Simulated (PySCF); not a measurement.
# GeH₃Cl: electronic excitations at several levels of theory

How much do the electronic excitations of GeH₃Cl (`[Cl][GeH3]`) depend on the level of theory, and what does each level cost?

Computed with PySCF 2.14.0, with density-fitted response routines of our own, on a single molecule in the gas phase. Atoms are numbered from 0 throughout.

**What was measured.**

NIST CCCBDB Release 22 (SRD 101), experimental dipoles reports, for the gas: dipole moment 2.13 D.

How close the calculation comes is told below.

## Step 1: The starting structure

5 atoms, charge 0, multiplicity 1; geometry from: GFN2-xTB. The atoms were then displaced at random by about 0.03 Å, so the start is not that level's minimum.

Bonds of the start (Å): Cl0–Ge1 2.17, Ge1–H2 1.52, Ge1–H3 1.46, Ge1–H4 1.52.

## Step 2: Relaxing the molecule at PBE0-D3(BJ)/def2-SVP

Job settings and geometry (Å):

```
{"job": {"xc": "PBE0", "basis": "def2-SVP", "d3": "d3bj", "grid": 1, "shake": 0.03, "kind": "geom"}, "charge": 0, "multiplicity": 1}
Cl     2.024240    -0.096620    -0.000590
Ge    -0.139540    -0.011350    -0.012840
H     -0.651740     1.390930    -0.319530
H     -0.509640    -0.430320     1.331370
H     -0.631220    -0.957410    -1.094900
```

On the command line:

```bash
$ OMP_NUM_THREADS=1 python probes_run.py task.json out
```

One launch serves the whole session: the jobs run in the order shown.

Log:

```text
step   0  E = -2538.20968366  max force = 0.028427
step   1  E = -2538.21257667  max force = 0.003644
step   2  E = -2538.21269999  max force = 0.001115
step   3  E = -2538.21272227  max force = 0.000221
step   4  E = -2538.21272257  max force = 0.000053
optimisation converged
```

Run time: 6.2 s. Hardware: 1 thread of Arm Neoverse V1, shared host; peak memory 0.28 GiB.

Step by step:

| step | energy from step 0 (eV) | largest force component (eV/Å) |
| --- | --- | --- |
| 0 | 0.0000 | 1.4618 |
| 1 | -0.0787 | 0.1874 |
| 2 | -0.0821 | 0.0573 |
| 3 | -0.0827 | 0.0114 |
| 4 | -0.0827 | 0.0027 |

Close pairs (by a distance rule), those that changed most:

| bond | before (Å) | after (Å) | change (Å) |
| --- | --- | --- | --- |
| Ge1–H3 | 1.456 | 1.534 | +0.079 |
| Ge1–H4 | 1.519 | 1.534 | +0.015 |
| Ge1–H2 | 1.524 | 1.535 | +0.010 |
| Cl0–Ge1 | 2.165 | 2.164 | -0.001 |

The final coordinates are the input of the step that follows.

| at the end point | value |
| --- | --- |
| point group (found at 0.08 Å tolerance) | C3v |
| rotational constants (GHz, main isotopes) | 77.981, 4.270, 4.270 |
| dipole moment (D) | 1.96 |

## Step 3: TDDFT and polarisability: HF/def2-SVPD

Job settings and geometry (Å):

```
{"job": {"kind": "uv", "xc": "HF", "basis": "def2-SVPD", "ip": true}, "charge": 0, "multiplicity": 1}
Cl     2.025092    -0.049680    -0.049381
Ge    -0.138718    -0.018750    -0.016792
H     -0.582124     1.418757    -0.319863
H     -0.583861    -0.459651     1.383829
H     -0.628290    -0.995447    -1.094283
```

Method: TDDFT HF/def2-SVPD, vertical, gas phase, core orbitals frozen in the response.

Log:

```text
final grid: 40904 points
cycle   1  E = -2536.2113601122  dE = -7.795e-01  |g| = 3.248e-01  |ddm| = 2.105e+00
cycle   2  E = -2536.2413642811  dE = -3.000e-02  |g| = 1.757e-01  |ddm| = 5.876e-01
cycle   3  E = -2536.2467114467  dE = -5.347e-03  |g| = 3.016e-02  |ddm| = 2.152e-01
cycle   4  E = -2536.2470301727  dE = -3.187e-04  |g| = 8.467e-03  |ddm| = 8.999e-02
cycle   5  E = -2536.2470601818  dE = -3.001e-05  |g| = 1.571e-03  |ddm| = 2.759e-02
cycle   6  E = -2536.2470616758  dE = -1.494e-06  |g| = 4.700e-04  |ddm| = 4.193e-03
cycle   7  E = -2536.2470618711  dE = -1.953e-07  |g| = 1.105e-04  |ddm| = 1.062e-03
cycle   8  E = -2536.2470618811  dE = -1.004e-08  |g| = 2.607e-05  |ddm| = 3.067e-04
cycle   9  E = -2536.2470618816  dE = -4.820e-10  |g| = 4.718e-06  |ddm| = 7.649e-05
converged SCF energy = -2536.2470618816

Static polarisability (au): isotropic 43.318, principal 39.913 39.915 50.126

Singlet excitations
state   eV       nm        f      main configurations
  1   8.0862    153.3   0.02348   H->L+1 0.52, H->L 0.28
  2   8.0866    153.3   0.02350   H-1->L+1 0.52, H-1->L 0.28
  3   9.3130    133.1   0.03347   H->L 0.45, H->L+1 0.37
  4   9.3137    133.1   0.03338   H-1->L 0.45, H-1->L+1 0.37
  5   9.7995    126.5   0.00000   H-1->L+2 0.33, H->L+3 0.33
  6   9.8451    125.9   0.00032   H-3->L+1 0.39, H-3->L 0.27, H->L+4 0.12
  7   9.8457    125.9   0.00032   H-4->L+1 0.39, H-4->L 0.27, H-1->L+4 0.12
  8  10.1612    122.0   0.46885   H-2->L+1 0.29, H-2->L 0.27, H->L+2 0.10
  9  10.4023    119.2   0.08422   H->L+2 0.35, H-1->L+3 0.34
 10  10.4025    119.2   0.08434   H-1->L+2 0.35, H->L+3 0.35

Triplet excitations (Tamm-Dancoff, eV): 7.4448 7.4451 8.2704 8.2714
Vertical ionisation energy (delta-SCF) = 10.6265 eV
```

Wall time 1.9 s (1 thread of Arm Neoverse V1, shared host); peak memory 0.3 GiB.

The orbitals next to the gap, with their largest atomic shares:

| orbital | eV | atoms |
| --- | --- | --- |
| HOMO−3 | -14.13 | Ge1 35 %, Cl0 27 %, H2 18 % |
| HOMO−2 | -13.87 | Cl0 66 %, Ge1 22 % |
| HOMO−1 | -12.09 | Cl0 68 %, Ge1 16 %, H3 10 % |
| HOMO | -12.09 | Cl0 68 %, Ge1 16 %, H2 8 % |
| LUMO | 1.80 | Ge1 66 %, H3 9 %, H2 9 % |
| LUMO+1 | 2.40 | Ge1 46 %, Cl0 31 %, H3 8 % |
| LUMO+2 | 3.46 | Ge1 51 %, Cl0 27 %, H3 13 % |

With each of the 10 states as a Gaussian band of 0.4 eV half-width at 1/e, the curve within the window shown has maxima at 153 nm (ε 1,900), 122 nm (ε 24,000) L/(mol cm). Beyond the last state computed it falls off for lack of states. The curve at chosen wavelengths:

(nm, ε (L/mol/cm)): (116, 6929), (118, 14711), (120, 22056), (122, 23946), (124, 19265), (126, 11942), (128, 6368), (130, 3820), (132, 3119), (134, 2793), (136, 2205), (138, 1448), (140, 817), (141, 608), (143, 431), (145, 547), (147, 882), (149, 1320), (151, 1705), (153, 1895), (155, 1829), (157, 1548), (159, 1161), (161, 778), (163, 470), (165, 258)

Further results of this job:

| property | computed | measured |
| --- | --- | --- |
| dipole moment (D) | 2.24 | 2.13 |
| polarisability (Å³) | 6.42 | – |
| HOMO–LUMO gap (eV) | 13.89 | – |
| −ε(HOMO) (eV) | 12.09 | – |

Measured: gas; NIST CCCBDB Release 22 (SRD 101), experimental dipoles.

## Step 4: Ultraviolet spectrum: LDA/def2-SVPD

Job settings and geometry (Å):

```
{"job": {"kind": "uv", "xc": "LDA", "basis": "def2-SVPD", "ip": true}, "charge": 0, "multiplicity": 1}
Cl     2.025092    -0.049680    -0.049381
Ge    -0.138718    -0.018750    -0.016792
H     -0.582124     1.418757    -0.319863
H     -0.583861    -0.459651     1.383829
H     -0.628290    -0.995447    -1.094283
```

With the program's defaults for keys left out, this is: TDDFT LDA/def2-SVPD, vertical, gas phase, core orbitals frozen in the response.

Log:

```text
coarse grid: 21152 points
cycle   1  E = -2533.9258624138  dE = -6.050e-01  |g| = 5.949e-01  |ddm| = 2.209e+00
cycle   2  E = -2533.8578078360  dE =  6.805e-02  |g| = 8.578e-01  |ddm| = 1.114e+00
cycle   3  E = -2533.9642141089  dE = -1.064e-01  |g| = 9.510e-02  |ddm| = 8.290e-01
cycle   4  E = -2533.9671959593  dE = -2.982e-03  |g| = 1.850e-02  |ddm| = 1.418e-01
cycle   5  E = -2533.9672928672  dE = -9.691e-05  |g| = 4.036e-03  |ddm| = 2.501e-02
cycle   6  E = -2533.9672976495  dE = -4.782e-06  |g| = 8.935e-04  |ddm| = 8.061e-03
final grid: 40904 points
cycle   7  E = -2533.9672504716  dE =  9.903e-08  |g| = 1.077e-03  |ddm| = 2.977e-03
cycle   8  E = -2533.9672502578  dE =  2.138e-07  |g| = 1.417e-03  |ddm| = 3.855e-03
cycle   9  E = -2533.9672508123  dE = -5.546e-07  |g| = 1.073e-04  |ddm| = 2.150e-03
cycle  10  E = -2533.9672508146  dE = -2.258e-09  |g| = 1.424e-05  |ddm| = 1.024e-04
cycle  11  E = -2533.9672508147  dE = -8.731e-11  |g| = 5.348e-06  |ddm| = 2.333e-05
converged SCF energy = -2533.9672508147

Static polarisability (au): isotropic 48.890, principal 44.692 44.694 57.286

Singlet excitations
state   eV       nm        f      main configurations
  1   6.0273    205.7   0.01511   H->L 0.99
  2   6.0277    205.7   0.01512   H-1->L 0.99
  3   6.8284    181.6   0.00288   H->L+1 0.98
  4   6.8287    181.6   0.00287   H-1->L+1 0.98
  5   7.6645    161.8   0.00000   H-1->L+2 0.50, H->L+3 0.50
  6   7.7855    159.3   0.00418   H->L+3 0.42, H-1->L+2 0.41, H-2->L 0.11
  7   7.7856    159.2   0.00418   H->L+2 0.43, H-1->L+3 0.40, H-3->L 0.11
  8   7.8113    158.7   0.00115   H-1->L+3 0.44, H->L+2 0.41, H-4->L 0.13
  9   7.8867    157.2   0.00433   H-2->L 0.88
 10   7.8875    157.2   0.00434   H-3->L 0.88

Triplet excitations (Tamm-Dancoff, eV): 5.6526 5.6529 6.6556 6.6561
Vertical ionisation energy (delta-SCF) = 11.0367 eV
Vertical electron affinity (delta-SCF) = -0.5910 eV
```

Run time: 9.6 s. Hardware: 1 thread of Arm Neoverse V1, shared host; peak memory 0.3 GiB.

This run: HOMO -7.54 eV, LUMO -1.73 eV; lowest singlet 6.03 eV.

## Step 5: Excited states and response: PBE/def2-SVPD

Job settings and geometry (Å):

```
{"job": {"kind": "uv", "xc": "PBE", "basis": "def2-SVPD", "ip": true}, "charge": 0, "multiplicity": 1}
Cl     2.025092    -0.049680    -0.049381
Ge    -0.138718    -0.018750    -0.016792
H     -0.582124     1.418757    -0.319863
H     -0.583861    -0.459651     1.383829
H     -0.628290    -0.995447    -1.094283
```

Level: TDDFT PBE/def2-SVPD, vertical, gas phase, core orbitals frozen in the response.

Log:

```text
coarse grid: 21152 points
cycle   1  E = -2538.0796237811  dE = -6.094e-01  |g| = 5.635e-01  |ddm| = 2.257e+00
cycle   2  E = -2538.0137493514  dE =  6.587e-02  |g| = 8.233e-01  |ddm| = 1.144e+00
cycle   3  E = -2538.1187643732  dE = -1.050e-01  |g| = 7.837e-02  |ddm| = 8.186e-01
cycle   4  E = -2538.1208326991  dE = -2.068e-03  |g| = 1.804e-02  |ddm| = 1.232e-01
cycle   5  E = -2538.1209253916  dE = -9.269e-05  |g| = 3.172e-03  |ddm| = 2.267e-02
cycle   6  E = -2538.1209283727  dE = -2.981e-06  |g| = 7.920e-04  |ddm| = 5.357e-03
final grid: 40904 points
cycle   7  E = -2538.1208823821  dE =  6.253e-08  |g| = 9.303e-04  |ddm| = 2.655e-03
cycle   8  E = -2538.1208822432  dE =  1.390e-07  |g| = 1.184e-03  |ddm| = 3.369e-03
cycle   9  E = -2538.1208826402  dE = -3.970e-07  |g| = 8.720e-05  |ddm| = 1.844e-03
cycle  10  E = -2538.1208826417  dE = -1.591e-09  |g| = 1.243e-05  |ddm| = 8.670e-05
cycle  11  E = -2538.1208826418  dE = -4.457e-11  |g| = 4.381e-06  |ddm| = 1.970e-05
converged SCF energy = -2538.1208826418

Static polarisability (au): isotropic 47.980, principal 43.786 43.788 56.365

Singlet excitations
state   eV       nm        f      main configurations
  1   6.1569    201.4   0.01580   H->L 0.99
  2   6.1573    201.4   0.01581   H-1->L 0.99
  3   6.8971    179.8   0.00140   H->L+1 0.98
  4   6.8974    179.8   0.00140   H-1->L+1 0.98
  5   7.7626    159.7   0.00000   H-1->L+2 0.50, H->L+3 0.49
  6   7.8737    157.5   0.00322   H->L+3 0.41, H-1->L+2 0.40
  7   7.8737    157.5   0.00323   H->L+2 0.43, H-1->L+3 0.39
  8   7.8968    157.0   0.00063   H-1->L+3 0.44, H->L+2 0.40, H-4->L 0.14
  9   8.0063    154.9   0.00470   H-2->L 0.91
 10   8.0071    154.8   0.00471   H-3->L 0.91

Triplet excitations (Tamm-Dancoff, eV): 5.7408 5.7412 6.6949 6.6954
Vertical ionisation energy (delta-SCF) = 10.9502 eV
Vertical electron affinity (delta-SCF) = -0.7280 eV
```

Run time: 13 s. Hardware: 1 thread of Arm Neoverse V1, shared host; peak memory 0.31 GiB.

This run: HOMO -7.49 eV, LUMO -1.52 eV; lowest singlet 6.16 eV.

## Step 6: TDDFT and polarisability: B3LYP/def2-SVPD

Job settings and geometry (Å):

```
{"job": {"kind": "uv", "xc": "B3LYP", "basis": "def2-SVPD", "ip": true}, "charge": 0, "multiplicity": 1}
Cl     2.025092    -0.049680    -0.049381
Ge    -0.138718    -0.018750    -0.016792
H     -0.582124     1.418757    -0.319863
H     -0.583861    -0.459651     1.383829
H     -0.628290    -0.995447    -1.094283
```

With the program's defaults for keys left out, this is: TDDFT B3LYP/def2-SVPD, vertical, gas phase, core orbitals frozen in the response.

Log:

```text
coarse grid: 21152 points
cycle   1  E = -2538.6640205150  dE = -6.411e-01  |g| = 4.787e-01  |ddm| = 2.184e+00
cycle   2  E = -2538.6378293909  dE =  2.619e-02  |g| = 6.130e-01  |ddm| = 9.279e-01
cycle   3  E = -2538.6987353146  dE = -6.091e-02  |g| = 2.515e-02  |ddm| = 5.824e-01
cycle   4  E = -2538.6988927258  dE = -1.574e-04  |g| = 1.179e-02  |ddm| = 4.503e-02
cycle   5  E = -2538.6989316839  dE = -3.896e-05  |g| = 8.931e-04  |ddm| = 1.456e-02
cycle   6  E = -2538.6989318812  dE = -1.973e-07  |g| = 2.936e-04  |ddm| = 1.582e-03
final grid: 40904 points
cycle   7  E = -2538.6988881561  dE = -5.477e-09  |g| = 2.735e-04  |ddm| = 8.033e-04
cycle   8  E = -2538.6988881551  dE =  9.986e-10  |g| = 3.022e-04  |ddm| = 7.392e-04
cycle   9  E = -2538.6988881768  dE = -2.173e-08  |g| = 3.707e-05  |ddm| = 3.520e-04
cycle  10  E = -2538.6988881770  dE = -2.401e-10  |g| = 1.570e-06  |ddm| = 3.567e-05
converged SCF energy = -2538.6988881770

Static polarisability (au): isotropic 46.852, principal 42.845 42.847 54.866

Singlet excitations
state   eV       nm        f      main configurations
  1   6.5182    190.2   0.01761   H->L 0.98
  2   6.5186    190.2   0.01762   H-1->L 0.98
  3   7.4530    166.4   0.00274   H->L+1 0.98
  4   7.4533    166.3   0.00273   H-1->L+1 0.98
  5   8.2678    150.0   0.00000   H-1->L+2 0.49, H->L+3 0.49
  6   8.4092    147.4   0.00382   H->L+2 0.41, H-1->L+3 0.36, H-4->L 0.22
  7   8.4205    147.2   0.00005   H-2->L 0.80, H->L+3 0.09, H-1->L+2 0.09
  8   8.4210    147.2   0.00002   H-3->L 0.78, H-1->L+3 0.11, H->L+2 0.09
  9   8.4333    147.0   0.01089   H->L+3 0.39, H-1->L+2 0.39, H-2->L 0.17
 10   8.4336    147.0   0.01094   H-1->L+3 0.39, H->L+2 0.37, H-3->L 0.19

Triplet excitations (Tamm-Dancoff, eV): 6.0828 6.0831 7.1855 7.1861
Vertical ionisation energy (delta-SCF) = 11.2241 eV
```

It took 6.4 s on 1 thread of Arm Neoverse V1, shared host; peak memory 0.37 GiB.

In short: HOMO -8.58 eV, LUMO -0.93 eV; lowest singlet 6.52 eV.

## Step 7: TDDFT and polarisability: PBE0/def2-SVPD

Job settings and geometry (Å):

```
{"job": {"kind": "uv", "xc": "PBE0", "basis": "def2-SVPD", "ip": true}, "charge": 0, "multiplicity": 1}
Cl     2.025092    -0.049680    -0.049381
Ge    -0.138718    -0.018750    -0.016792
H     -0.582124     1.418757    -0.319863
H     -0.583861    -0.459651     1.383829
H     -0.628290    -0.995447    -1.094283
```

Method: TDDFT PBE0/def2-SVPD, vertical, gas phase, core orbitals frozen in the response.

Log:

```text
coarse grid: 21152 points
cycle   1  E = -2538.1898836330  dE = -6.579e-01  |g| = 4.277e-01  |ddm| = 2.189e+00
cycle   2  E = -2538.1752094979  dE =  1.467e-02  |g| = 5.211e-01  |ddm| = 8.198e-01
cycle   3  E = -2538.2194553543  dE = -4.425e-02  |g| = 1.350e-02  |ddm| = 4.843e-01
cycle   4  E = -2538.2194908028  dE = -3.545e-05  |g| = 8.455e-03  |ddm| = 3.016e-02
cycle   5  E = -2538.2195108227  dE = -2.002e-05  |g| = 6.643e-04  |ddm| = 1.048e-02
cycle   6  E = -2538.2195109385  dE = -1.159e-07  |g| = 2.238e-04  |ddm| = 1.332e-03
final grid: 40904 points
cycle   7  E = -2538.2194746874  dE = -5.873e-09  |g| = 1.815e-04  |ddm| = 6.204e-04
cycle   8  E = -2538.2194746893  dE = -1.912e-09  |g| = 1.691e-04  |ddm| = 4.735e-04
cycle   9  E = -2538.2194746962  dE = -6.827e-09  |g| = 1.900e-05  |ddm| = 2.131e-04
cycle  10  E = -2538.2194746962  dE = -4.820e-11  |g| = 9.043e-07  |ddm| = 1.489e-05
converged SCF energy = -2538.2194746962

Static polarisability (au): isotropic 46.276, principal 42.332 42.334 54.163

Singlet excitations
state   eV       nm        f      main configurations
  1   6.7149    184.6   0.01698   H->L 0.97
  2   6.7153    184.6   0.01699   H-1->L 0.97
  3   7.7657    159.7   0.00567   H->L+1 0.97
  4   7.7661    159.6   0.00565   H-1->L+1 0.97
  5   8.4822    146.2   0.00000   H-1->L+2 0.49, H->L+3 0.49
  6   8.5940    144.3   0.00275   H-2->L 0.92
  7   8.5947    144.3   0.00277   H-3->L 0.92
  8   8.6545    143.3   0.00415   H->L+2 0.40, H-1->L+3 0.36, H-4->L 0.22
  9   8.6783    142.9   0.01010   H->L+3 0.41, H-1->L+2 0.40
 10   8.6783    142.9   0.01010   H-1->L+3 0.42, H->L+2 0.39

Triplet excitations (Tamm-Dancoff, eV): 6.2446 6.2450 7.4024 7.4031
Vertical ionisation energy (delta-SCF) = 11.2582 eV
```

Wall time 6.6 s (1 thread of Arm Neoverse V1, shared host); peak memory 0.37 GiB.

This run: HOMO -8.85 eV, LUMO -0.66 eV; lowest singlet 6.71 eV.

## Step 8: TDDFT and polarisability: BHandHLYP/def2-SVPD

Job settings and geometry (Å):

```
{"job": {"kind": "uv", "xc": "BHandHLYP", "basis": "def2-SVPD", "ip": true}, "charge": 0, "multiplicity": 1}
Cl     2.025092    -0.049680    -0.049381
Ge    -0.138718    -0.018750    -0.016792
H     -0.582124     1.418757    -0.319863
H     -0.583861    -0.459651     1.383829
H     -0.628290    -0.995447    -1.094283
```

Level: TDDFT BHandHLYP/def2-SVPD, vertical, gas phase, core orbitals frozen in the response.

Log:

```text
coarse grid: 21152 points
cycle   1  E = -2538.5848452124  dE = -6.938e-01  |g| = 3.733e-01  |ddm| = 2.121e+00
cycle   2  E = -2538.5915981426  dE = -6.753e-03  |g| = 3.676e-01  |ddm| = 6.904e-01
cycle   3  E = -2538.6141511214  dE = -2.255e-02  |g| = 1.058e-02  |ddm| = 3.430e-01
cycle   4  E = -2538.6141929491  dE = -4.183e-05  |g| = 5.613e-03  |ddm| = 4.351e-02
cycle   5  E = -2538.6142029740  dE = -1.002e-05  |g| = 1.016e-03  |ddm| = 8.821e-03
cycle   6  E = -2538.6142032100  dE = -2.361e-07  |g| = 1.632e-04  |ddm| = 1.503e-03
final grid: 40904 points
cycle   7  E = -2538.6141724764  dE = -1.110e-08  |g| = 1.249e-04  |ddm| = 5.900e-04
cycle   8  E = -2538.6141724779  dE = -1.510e-09  |g| = 1.025e-04  |ddm| = 2.030e-04
cycle   9  E = -2538.6141724792  dE = -1.284e-09  |g| = 6.692e-06  |ddm| = 8.351e-05
cycle  10  E = -2538.6141724792  dE = -3.683e-11  |g| = 3.532e-06  |ddm| = 1.473e-05
converged SCF energy = -2538.6141724792

Static polarisability (au): isotropic 45.150, principal 41.393 41.395 52.661

Singlet excitations
state   eV       nm        f      main configurations
  1   7.1286    173.9   0.01919   H->L 0.88
  2   7.1290    173.9   0.01920   H-1->L 0.88
  3   8.2979    149.4   0.00941   H->L+1 0.91
  4   8.2983    149.4   0.00938   H-1->L+1 0.91
  5   8.9792    138.1   0.00000   H-1->L+2 0.47, H->L+3 0.47
  6   9.0281    137.3   0.00321   H-3->L 0.80
  7   9.0287    137.3   0.00322   H-4->L 0.80
  8   9.1872    135.0   0.05747   H-2->L 0.36, H->L+2 0.30, H-1->L+3 0.29
  9   9.2731    133.7   0.01717   H-1->L+3 0.41, H->L+2 0.40
 10   9.2732    133.7   0.01716   H->L+3 0.41, H-1->L+2 0.41

Triplet excitations (Tamm-Dancoff, eV): 6.6378 6.6381 7.8102 7.8110
Vertical ionisation energy (delta-SCF) = 11.3517 eV
```

Run time: 6.7 s. Hardware: 1 thread of Arm Neoverse V1, shared host; peak memory 0.37 GiB.

Key values: HOMO -10.08 eV, LUMO 0.11 eV; lowest singlet 7.13 eV.

## Step 9: Ultraviolet spectrum: CAM-B3LYP/def2-SVPD

Job settings and geometry (Å):

```
{"job": {"kind": "uv", "xc": "CAM-B3LYP", "basis": "def2-SVPD", "ip": true}, "charge": 0, "multiplicity": 1}
Cl     2.025092    -0.049680    -0.049381
Ge    -0.138718    -0.018750    -0.016792
H     -0.582124     1.418757    -0.319863
H     -0.583861    -0.459651     1.383829
H     -0.628290    -0.995447    -1.094283
```

With the program's defaults for keys left out, this is: TDDFT CAM-B3LYP/def2-SVPD, vertical, gas phase, core orbitals frozen in the response.

Log:

```text
coarse grid: 21152 points
cycle   1  E = -2538.7279221586  dE = -6.899e-01  |g| = 4.677e-01  |ddm| = 2.127e+00
cycle   2  E = -2538.7306793268  dE = -2.757e-03  |g| = 4.986e-01  |ddm| = 8.030e-01
cycle   3  E = -2538.7657287343  dE = -3.505e-02  |g| = 1.239e-02  |ddm| = 4.119e-01
cycle   4  E = -2538.7657819397  dE = -5.321e-05  |g| = 7.040e-03  |ddm| = 4.393e-02
cycle   5  E = -2538.7657973331  dE = -1.539e-05  |g| = 1.189e-03  |ddm| = 1.085e-02
cycle   6  E = -2538.7657977121  dE = -3.790e-07  |g| = 2.461e-04  |ddm| = 2.393e-03
final grid: 40904 points
cycle   7  E = -2538.7657502961  dE = -1.777e-08  |g| = 2.103e-04  |ddm| = 8.850e-04
cycle   8  E = -2538.7657502995  dE = -3.426e-09  |g| = 1.836e-04  |ddm| = 3.751e-04
cycle   9  E = -2538.7657503042  dE = -4.619e-09  |g| = 1.330e-05  |ddm| = 1.626e-04
cycle  10  E = -2538.7657503042  dE = -6.730e-11  |g| = 4.698e-06  |ddm| = 2.035e-05
converged SCF energy = -2538.7657503042

Static polarisability (au): isotropic 46.243, principal 42.371 42.373 53.985

Singlet excitations
state   eV       nm        f      main configurations
  1   6.8493    181.0   0.01892   H->L 0.88
  2   6.8498    181.0   0.01893   H-1->L 0.88
  3   7.9581    155.8   0.00668   H->L+1 0.90
  4   7.9585    155.8   0.00666   H-1->L+1 0.90
  5   8.6727    143.0   0.00000   H-1->L+2 0.47, H->L+3 0.47
  6   8.7121    142.3   0.00191   H-3->L 0.81
  7   8.7128    142.3   0.00192   H-4->L 0.81
  8   8.8843    139.6   0.02640   H->L+2 0.34, H-1->L+3 0.32, H-2->L 0.29
  9   8.9387    138.7   0.01383   H-1->L+3 0.41, H->L+2 0.40
 10   8.9388    138.7   0.01383   H->L+3 0.41, H-1->L+2 0.40

Triplet excitations (Tamm-Dancoff, eV): 6.3732 6.3735 7.5624 7.5631
Vertical ionisation energy (delta-SCF) = 11.3928 eV
```

Run time: 7.8 s. Hardware: 1 thread of Arm Neoverse V1, shared host; peak memory 0.38 GiB.

In short: HOMO -10.19 eV, LUMO 0.21 eV; lowest singlet 6.85 eV.

[end of part 1 of 2]
